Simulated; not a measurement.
Crystal: Cs2ThCl6.

```
Th Cs Cl
1.0
     7.61400    0.00000    0.00000
    -3.80700    6.59392    0.00000
     0.00000    0.00000    6.03800
Th Cs Cl
1 2 6
Cartesian
  0.0158 0.0001 0.0326
  3.8071 2.2238 1.5125
  -0.0131 4.4097 4.5178
  3.7837 4.2170 4.4817
  2.0508 1.1796 4.4627
  5.6385 1.2360 4.5414
  1.7329 5.3840 1.5183
  0.0426 2.3863 1.5147
  -1.7748 5.4325 1.5351
```

The cell isn't the ideal one: atoms moved at random, drawn with an rms of 0.05 Å.

| Quantity | Value |
| --- | --- |
| Program | unnamed code |
| Task | relaxation of cell and atoms |
| Functional | revPBE |
| Potentials or basis | NC with PseudoDojo standard (PBE files) |
| Cutoff | 950 eV |
| Density cutoff | 3800 eV |
| k mesh | 3 × 3 × 4 |
| Occupations | cold, width 0.1 eV |
| Spin | no spin polarisation |

At the start: volume 33.68 Å³/atom.

How do energy, volume and symmetry change on relaxing?

It ends after 21 steps and the volume is 43.76 Å³/atom (+29.9 %); space group P-1 (No. 2, to 0.05 Å).

Step by step:
| step | energy change (eV) | largest force (eV/Å) | volume (Å³) |
| --- | --- | --- | --- |
| 1 | 0.0000 | 1.4235 | 303.14 |
| 2 | -0.6412 | 0.2311 | 310.32 |
| 3 | -0.9345 | 0.2043 | 353.94 |
| 4 | -0.9602 | 0.1139 | 382.89 |
| 5 | -0.9709 | 0.0170 | 375.86 |
| 6 | -0.9729 | 0.0117 | 375.14 |
| 7 | -0.9759 | 0.0183 | 375.10 |
| 8 | -0.9780 | 0.0534 | 375.36 |
| 9 | -0.9809 | 0.0068 | 377.97 |
| 10 | -0.9815 | 0.0065 | 380.12 |
| 11 | -0.9815 | 0.0175 | 380.69 |
| 12 | -0.9818 | 0.0023 | 380.97 |
| 13 | -0.9822 | 0.0239 | 381.95 |
| 14 | -0.9823 | 0.0200 | 382.47 |
| 15 | -0.9825 | 0.0135 | 382.66 |
| 16 | -0.9826 | 0.0059 | 382.38 |
| 17 | -0.9900 | 0.0063 | 382.38 |
| 18 | -0.9917 | 0.0399 | 385.53 |
| 19 | -0.9934 | 0.0140 | 387.54 |
| 20 | -0.9960 | 0.0084 | 393.84 |
| 21 | -0.9962 | 0.0084 | 393.84 |

Final structure:
```
Th Cs Cl
1.0
     8.23321   -0.13049    0.61992
    -4.22961    7.04461   -0.29974
     0.49160    0.00936    6.89263
Th Cs Cl
1 2 6
Direct
  0.00158 0.00156 0.99925
  0.65035 0.32870 0.24915
  0.35301 0.67470 0.75018
  0.79449 0.68014 0.79263
  0.32065 0.11676 0.73563
  0.88821 0.19903 0.81607
  0.68245 0.88622 0.26282
  0.20873 0.32294 0.20587
  0.11491 0.80411 0.18255
```

Caveat: the potentials were made for another functional, which shifts forces and pressure; the volume moved by over 15 %; the plane-wave basis is chosen anew once the cell has moved, so the energies of steps on either side of that aren't comparable.

The revPBE cell relaxation behind this (9 atoms in its input) needed 12 min of wall time on 4 threads of Arm Neoverse V1, with a peak memory of 2 GiB. The command was `dft run input.yaml --threads 4 --pin off --max-ram 10240MiB --backend cpu --events-out ev --progress --plain --runs-dir out`. The host was shared with other jobs. The program was a development build.
